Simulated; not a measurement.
# InSe2: debugging inputs

Aim, for InSe2: alter the input in ways that users do by mistake, and trace each outcome to its cause.

Method: DFT PBE, scalar-relativistic, plane waves, PAW for the base; runs at other levels say so in their headings and inputs.

2 further runs of the same task are left out: 1 that didn't finish, 1 set aside as unsound or not needed.

**1. The system as given**

Symmetry: P4/nmm, No. 129, tetragonal system. Conventional cell: a = 3.895 Å, b = 3.895 Å, c = 9.626 Å, α = 90.00°, β = 90.00°, γ = 90.00°. Around In (site symmetry 4mm) lie 4 Se at 2.84 Å. Se (site symmetry 4mm) has 4 In at 2.84 Å as nearest neighbours. Around Se (site symmetry -4m2) lie 4 Se at 2.75 Å.

As a file:

```cif
data_structure
_symmetry_space_group_name_H-M 'P 1'
_symmetry_Int_Tables_number 1
_cell_length_a 3.8949
_cell_length_b 3.8949
_cell_length_c 9.6262
_cell_angle_alpha 90.000
_cell_angle_beta 90.000
_cell_angle_gamma 90.000
_cell_volume 146.03
loop_
_atom_site_label
_atom_site_type_symbol
_atom_site_fract_x
_atom_site_fract_y
_atom_site_fract_z
_atom_site_occupancy
In1 In 0.00000 0.50000 0.70647 1
In2 In 0.50000 0.00000 0.29353 1
Se1 Se 0.00000 0.50000 0.36621 1
Se2 Se 0.50000 0.00000 0.63379 1
Se3 Se 0.00000 0.00000 0.00000 1
Se4 Se 0.50000 0.50000 0.00000 1
```

The structure comes from the Materials Project (structure only); it is used as listed.

**2. The base run, which the others are set against**

The input, input.yaml:

```yaml
crystal:
  lattice:
    - [3.894893, 0.0, 0.0]
    - [0.0, 3.894893, 0.0]
    - [0.0, 0.0, 9.626231]
  atoms:
    - { symbol: In, position: [0.0, 0.5, 0.706468] }
    - { symbol: In, position: [0.5, 0.0, 0.293532] }
    - { symbol: Se, position: [0.0, 0.5, 0.366212] }
    - { symbol: Se, position: [0.5, 0.0, 0.633788] }
    - { symbol: Se, position: [0.0, 0.0, 0.0] }
    - { symbol: Se, position: [0.5, 0.5, 0.0] }
basis:
  ecutwfc: 420
kpoints:
  mp_grid: { grid: [10, 10, 4] }
hamiltonian:
  xc: pbe
scf:
  occupations: { method: gaussian, width: 0.1 }
output:
  forces: true
  stress: true
  eigenvalues: true
  populations: true
```

Its results, from an earlier run: -5512.1914 eV/atom at zero smearing, pressure -0.10 GPa, largest force 0.055 eV/Å, no gap on the mesh, in 9 SCF cycles and 44 s.

The trials below also drop the population analysis, and some take a cap on SCF cycles, a coarser mesh or a wider smearing so that they end quickly.

**3. Trial 1: the input is changed**

input.yaml: that of step 2 with these lines changed.

```diff
@@ -15,3 +15,3 @@
 kpoints:
-  mp_grid: { grid: [10, 10, 4] }
+  mp_grid: { grid: [1, 1, 1] }
 hamiltonian:
@@ -24,2 +24 @@
   eigenvalues: true
-  populations: true
```

The run is started by

```sh
$ dft run input.yaml --threads 1 --pin off --max-ram 2560MiB --backend cpu --events-out ev --progress --plain --runs-dir out
```

Standard output:

```text
Warning: RAYON_NUM_THREADS=1 ignored (pool sized by the plan → 1); use --threads N
Engine: dft, aarch64-unknown-linux-gnu
Pseudopotentials: kind: paw
Pseudopotential: In, paw, valence charge 13, recommended cutoff 420 eV (normal), In.paw
Pseudopotential: Se, paw, valence charge 16, recommended cutoff 420 eV (normal), Se.paw
Functional definition: PBE
  parameter kappa = 0.804
  parameter beta = 0.06672455060314922
  exchange = pbe_x(kappa = kappa, mu = beta*pi^2/3)
  correlation = pbe_c(beta = beta)
Crystal: 6 atoms, lattice volume = 146.032 Å³
Basis set: ecut = 420 eV, 2889 PW (Γ), exchange–correlation on 54×54×144 points (8 copies of the dense FFT grid, shifted against one another)
Bands: 54, of which v1, the nominal top of the filled ones, is band 45 counted from 1 (44 counted from 0)
Symmetry: 16 space group operations
Space group: P4/nmm (ITA 129), of the structure as read, at distance tolerance 5.3e-5 Å
k-points: 1
Non-local potential: In, projectors of the file, l = 0: 2, l = 1: 2, l = 2: 2, l = 3: 2
Non-local potential: Se, projectors of the file, l = 0: 2, l = 1: 2, l = 2: 3, l = 3: 1
PAW form: soft (Blöchl's): semilocal exchange-correlation on the pseudo side does not see the compensation charge
PAW one-centre angular grid: In, 590 points (default); XC on 64 Gauss nodes
PAW one-centre angular grid: Se, 590 points (default); XC on 64 Gauss nodes
Initial density: superposition of atomic densities (neutral atoms: chi_scale 0, normalization atom), corrected by the library's trained network
Initial wavefunctions: pseudopotential atomic-orbital guess
Functional: x = pbe(κ = 0.804, μ = 0.2195149727645171), c = pbe(β = 0.06672455060314922)
SCF iter   1: F=—  HF=-33067.785269 eV  |F-HF|=—  |Δ(HF+E_count)|=         —  Δρ=3.18e-2  dr2=4.53e0  ethr=1.77e-3  ⟨swp⟩=6.0  Hψ=197  notcnv=0  defer=1
preconditioner: auto → Resta (q_TF=auto, 2.517 Å⁻¹)  ε∞=3.8  [insulator: Δε(μ)=0.415 eV  Ē_g=13.084 eV  σ=0.100 eV  W_gap=1.00  n_scr=38 (ndim 8)  ℏωp=21.7 eV  f_vac=0.003  D(μ)=0.30/eV (n_scr^D=0)  ε∞_Penn≈3.8]
SCF iter   2: F=—  HF=-33066.955006 eV  |F-HF|=—  |Δ(HF+E_count)|=   8.30e-1  Δρ=1.93e-2  dr2=1.80e0  ethr=1.77e-3  ⟨swp⟩=3.0  Hψ=70  notcnv=0  defer=2
SCF iter   3: F=—  HF=-33066.389382 eV  |F-HF|=—  |Δ(HF+E_count)|=   5.66e-1  Δρ=4.38e-3  dr2=1.09e-1  ethr=1.77e-3  ⟨swp⟩=3.0  Hψ=81  notcnv=0  defer=5
SCF iter   4: F=—  HF=-33066.364135 eV  |F-HF|=—  |Δ(HF+E_count)|=   2.52e-2  Δρ=2.03e-3  dr2=9.70e-3  ethr=1.21e-4  ⟨swp⟩=3.0  Hψ=102  notcnv=0  defer=5
SCF iter   5: F=—  HF=-33066.362589 eV  |F-HF|=—  |Δ(HF+E_count)|=   1.55e-3  Δρ=4.42e-4  dr2=2.59e-4  ethr=1.08e-5  ⟨swp⟩=2.0  Hψ=84  notcnv=0  defer=3
automatic band count: iteration 5 solves 52 bands in place of 54: the levels show a gap, and the empty bands left out lie too high to hold charge; the band table lists the bands solved (type scf.n_extra_bands for more)
SCF iter   6: F=—  HF=-33066.362552 eV  |F-HF|=—  |Δ(HF+E_count)|=   3.70e-5  Δρ=1.82e-4  dr2=3.53e-5  ethr=2.88e-7  ⟨swp⟩=2.0  Hψ=91  notcnv=0  defer=3
SCF iter   7: F=—  HF=-33066.362572 eV  |F-HF|=—  |Δ(HF+E_count)|=   1.95e-5  Δρ=5.06e-5  dr2=5.13e-6  ethr=3.92e-8  ⟨swp⟩=2.0  Hψ=84  notcnv=0  defer=3
SCF iter   8: F=—  HF=-33066.362575 eV  |F-HF|=—  |Δ(HF+E_count)|=   3.69e-6  Δρ=1.13e-5  dr2=2.19e-7  ethr=5.70e-9  ⟨swp⟩=2.0  Hψ=74  notcnv=0  defer=3
SCF iter   9: F=-33066.362575 eV  HF=-33066.362575 eV  |F-HF|=8.08e-9  |Δ(HF+E_count)|=   1.50e-7  Δρ=3.60e-6  dr2=1.69e-8  ethr=1.11e-10  ⟨swp⟩=13.0  Hψ=275  notcnv=0
SCF 1 converged in 9 iterations: F = -33066.362575 eV  dr2 = 1.69e-8
SCF converged after 9 iterations
Free energy (F): -33066.362575 eV
Harris-Foulkes:  -33066.362575 eV  (|F-HF|=8.08e-9)
Internal energy: -33066.362575 eV  (E = F + TS)
E sigma→0 (E₀):  -33066.362575 eV
Fermi energy:    9.354625 eV
--- Per-component energies (eV) ---
  E_band       = -1513.457854
  E_kinetic    = 969.738616
  E_local      = -11587.677525  (includes V_loc(G=0)·N_el)
  E_nonlocal   = -1651.319201
  E_hartree    = 5535.565108
  E_xc         = -853.343222
  E_vxc        = -597.964052  (∫ρ·V_xc dr)
  E_paw        = -15945.957025  (= ΣΔE_a)
  E_vpaw       = 282.638318  (= ΣTr[D̂ρ^β])
  E_aug_tail   = -0.002270  (compensation charges beyond the density's cutoff)
  E_ewald      = -9533.367056
  E_smearing   = -0.000000  (= −TS)
  E_closure    = 0.000000  (closes the sum)
  Σ components = -33066.362575   (vs F -33066.362575, Δ=0.00e0)
--- Forces (eV/Å), atoms counted from 1 ---
  atom   1  In     0.00000000    -0.00000000    -2.79195941
  atom   2  In     0.00000000    -0.00000000     2.79195941
  atom   3  Se     0.00000000     0.00000000     0.29734038
  atom   4  Se     0.00000000     0.00000000    -0.29734038
  atom   5  Se     0.00000000     0.00000000    -0.00000000
  atom   6  Se     0.00000000     0.00000000    -0.00000000
  max |Σ_I F_I| component: 6.67e-24 eV/Å
--- Stress (GPa, compression-positive) ---
       22.375550       0.000000       0.000000
        0.000000      22.375550       0.000000
        0.000000       0.000000       2.426493
  P = ⅓ Tr σ = 15.7259 GPa (157.259 kbar)
--- Band table (eV) ---
  k-point 0: bands = ["-41.0444", "-41.0395", "-41.0212", "-40.9931", "-40.6593", "-40.6593", "-40.6510", "-40.6510", "-40.5420", "-40.5225", "-36.5774", "-36.5772", "-36.4942", "-36.4942", "-36.4938", "-36.4938", "-36.2603", "-36.2602", "-36.2536", "-36.2533", "-7.9598", "-4.3105", "-4.2526", "-4.0998", "-4.0915", "-4.0915", "-4.0898", "-4.0823", "-4.0823", "-4.0050", "-4.0039", "-2.8693", "-2.8427", "-2.0840", "2.7726", "2.7726", "2.9221", "5.9170", "7.2197", "8.0394", "8.2040", "8.2040", "8.2685", "8.8787", "8.8787", "9.8306", "9.8306", "10.2651", "11.7289", "14.0065", "14.0476", "15.1791"]
```

It took 1.2 s on 1 thread of Arm Neoverse V1, shared host; peak memory 0.3 GiB.

Cause: The run ends without an error, yet its numbers are not those of the crystal and state that were meant. The fault is one k-point for a metal. One point can't sample a Fermi surface. It gives an energy at zero smearing 1.13 eV per atom above the sound run's, a pressure of 15.7 GPa against -0.1, a largest force of 2.79 eV/Å against 0.05 and a gap of 0.95 eV where the sound run has none. Remedy: a converged mesh.

**4. Trial 2**

input.yaml: that of step 2 with these lines changed.

```diff
@@ -19,3 +19,3 @@
 scf:
-  occupations: { method: gaussian, width: 0.1 }
+  occupations: { method: fixed }
 output:
@@ -24,2 +24 @@
   eigenvalues: true
-  populations: true
```

The run is started by

```sh
$ dft run input.yaml --threads 1 --pin off --max-ram 2560MiB --backend cpu --events-out ev --progress --plain --runs-dir out
```

Standard output (excerpt; [...] marks lines left out):

```text
Warning: RAYON_NUM_THREADS=1 ignored (pool sized by the plan → 1); use --threads N
[...]
Pseudopotentials: kind: paw
Pseudopotential: In, paw, valence charge 13, recommended cutoff 420 eV (normal), In.paw
Pseudopotential: Se, paw, valence charge 16, recommended cutoff 420 eV (normal), Se.paw
Functional definition: PBE
[...]
Crystal: 6 atoms, lattice volume = 146.032 Å³
Basis set: ecut = 420 eV, 2889 PW (Γ), exchange–correlation on 54×54×144 points (8 copies of the dense FFT grid, shifted against one another)
Bands: 54, of which v1, the nominal top of the filled ones, is band 45 counted from 1 (44 counted from 0)
Symmetry: 16 space group operations
Space group: P4/nmm (ITA 129), of the structure as read, at distance tolerance 5.3e-5 Å
k-points: 63 of 400
[...]
SCF iter   1: F=—  HF=-33072.620416 eV  |F-HF|=—  |Δ(HF+E_count)|=         —  Δρ=3.93e-3  dr2=1.48e-1  ethr=1.77e-3  ⟨swp⟩=4.6  Hψ=10614  notcnv=0  defer=395
[...]
SCF iter   7: F=-33072.594848 eV  HF=-33072.594848 eV  |F-HF|=1.47e-9  |Δ(HF+E_count)|=   4.06e-7  Δρ=3.97e-6  dr2=2.81e-8  ethr=1.11e-10  ⟨swp⟩=10.1  Hψ=17089  notcnv=0
WARN: a fill by count may have filled part of one level: at k-index 32 the highest filled band, 9.261868 eV, and the lowest empty band, 9.261868 eV, stand 0.000e0 eV apart, within the solve's uncertainty, 3.162e-4 eV. If they are one level, whatever splits it, however little, can move the [...]
SCF converged after 7 iterations
Free energy (F): -33072.594848 eV
[...]
E sigma→0 (E₀):  -33072.594848 eV
Fermi energy:    9.833094 eV
[...]
--- Forces (eV/Å), atoms counted from 1 ---
  atom   1  In     0.00000000     0.00000000     0.09007223
  atom   2  In     0.00000000     0.00000000    -0.09007223
  atom   3  Se     0.00000000     0.00000000     0.11055754
  atom   4  Se     0.00000000     0.00000000    -0.11055754
  atom   5  Se     0.00000000     0.00000000     0.00000000
  atom   6  Se     0.00000000     0.00000000     0.00000000
[...]
--- Stress (GPa, compression-positive) ---
        1.352469       0.000000       0.000000
        0.000000       1.352469       0.000000
        0.000000       0.000000      -1.219800
  P = ⅓ Tr σ = 0.4950 GPa (4.950 kbar)
--- Band table (eV; the first three rows and the last of 63) ---
[...]
```

It took 37 s on 1 thread of Arm Neoverse V1, shared host; peak memory 0.59 GiB.

**Diagnosis.** The run finishes without an error. The fault is fixed occupations on a metal. Bands cross the Fermi level, so no fixed count of filled bands holds at every k-point. It gives an energy at zero smearing 92.3 meV per atom above the sound run's, a pressure of 0.5 GPa against -0.1 and a largest force of 0.11 eV/Å against 0.05. The cure is a smearing.

**5. Trial 3: the input is changed**

input.yaml: that of step 2 with these lines changed.

```diff
@@ -18,2 +18,3 @@
   xc: pbe
+  hubbard: { sites: [{ species: Fe, l: d, u_eff: 4.0 }] }
 scf:
@@ -24,2 +25 @@
   eigenvalues: true
-  populations: true
```

The run is started by

```sh
$ dft run input.yaml --threads 1 --pin off --max-ram 2560MiB --backend cpu --events-out ev --progress --plain --runs-dir out
```

Standard output:

```text
Error: inconsistent input (hamiltonian.hubbard.sites[].species, crystal.atoms): hamiltonian.hubbard: Fe is not a species of this cell
```

It took 0.11 s on 1 thread of Arm Neoverse V1, shared host; peak memory 0.078 GiB.

**Diagnosis.** The program refused the input before any cycle. The fault is a Hubbard U on a species that isn't in the cell. The entry names no atom of the cell. The cure is the entry removed.

**6. Trial 4: the input is changed**

input.yaml: that of step 2 with these lines changed.

```diff
@@ -13,3 +13,3 @@
 basis:
-  ecutwfc: 420
+  ecutwfc: 60
 kpoints:
@@ -20,2 +20,3 @@
   occupations: { method: gaussian, width: 0.1 }
+  max_iter: 66
 output:
@@ -24,2 +25 @@
   eigenvalues: true
-  populations: true
```

The run is started by

```sh
$ dft run input.yaml --threads 1 --pin off --max-ram 2560MiB --backend cpu --events-out ev --progress --plain --runs-dir out
```

Standard output (excerpt; [...] marks lines left out):

```text
Warning: basis.ecutwfc = 60 eV is below the records' recommended 420 eV, and the density's cutoff is lower with it unless basis.ecutrho_ratio is high enough to keep the records' density cutoff: compare with a run at a higher cutoff
Warning: RAYON_NUM_THREADS=1 ignored (pool sized by the plan → 1); use --threads N
[...]
Pseudopotentials: kind: paw
Pseudopotential: In, paw, valence charge 13, recommended cutoff 420 eV (normal), In.paw
Pseudopotential: Se, paw, valence charge 16, recommended cutoff 420 eV (normal), Se.paw
Functional definition: PBE
[...]
Crystal: 6 atoms, lattice volume = 146.032 Å³
Basis set: ecut = 60 eV, 161 PW (Γ), exchange–correlation on 20×20×50 points (8 copies of the dense FFT grid, shifted against one another)
Bands: 54, of which v1, the nominal top of the filled ones, is band 45 counted from 1 (44 counted from 0)
Symmetry: 16 space group operations
Space group: P4/nmm (ITA 129), of the structure as read, at distance tolerance 5.3e-5 Å
k-points: 63 of 400
[...]
SCF iter   1: F=—  HF=-30919.365380 eV  |F-HF|=—  |Δ(HF+E_count)|=         —  Δρ=1.53e0  dr2=2.62e3  ethr=1.77e-3  ⟨swp⟩=1.0  Hψ=9721  notcnv=0
[...]
SCF iter  14: F=-28551.007754 eV  HF=-28551.007754 eV  |F-HF|=5.87e-9  |Δ(HF+E_count)|=   2.49e-8  Δρ=1.08e-6  dr2=6.66e-9  ethr=1.11e-10  ⟨swp⟩=10.0  Hψ=12085  notcnv=0
[...]
SCF converged after 14 iterations
Free energy (F): -28551.007754 eV
[...]
E sigma→0 (E₀):  -28550.997362 eV
Entropy (-TS):   -0.020783 eV (-3.464 meV/atom)
Fermi energy:    10.431253 eV
[...]
--- Forces (eV/Å), atoms counted from 1 ---
  atom   1  In    -0.00000000     0.00000000     0.60119999
  atom   2  In    -0.00000000     0.00000000    -0.60119999
  atom   3  Se     0.00000000     0.00000000    27.90703019
  atom   4  Se     0.00000000     0.00000000   -27.90703019
  atom   5  Se     0.00000000     0.00000000    -0.00000000
  atom   6  Se     0.00000000     0.00000000    -0.00000000
[...]
--- Stress (GPa, compression-positive) ---
      -53.341047       0.000000       0.000000
        0.000000     -53.341047       0.000000
        0.000000       0.000000      15.151966
  P = ⅓ Tr σ = -30.5100 GPa (-305.100 kbar)
--- Band table (eV; the first three rows and the last of 63) ---
[...]
```

Run time: 4.9 s. Hardware: 1 thread of Arm Neoverse V1, shared host; peak memory 0.31 GiB.

Cause: The run ends without an error, yet its numbers are not those of the crystal and state that were meant. The fault is a cutoff meant in rydberg typed as eV. A bare number is read in eV; 1 Ry is 13.606 eV. It gives an energy at zero smearing 754 eV per atom above the sound run's, a pressure of -30.5 GPa against -0.1 and a largest force of 27.91 eV/Å against 0.05. The cure is a cutoff in eV, here the recommended one.

[end of part 1 of 2]
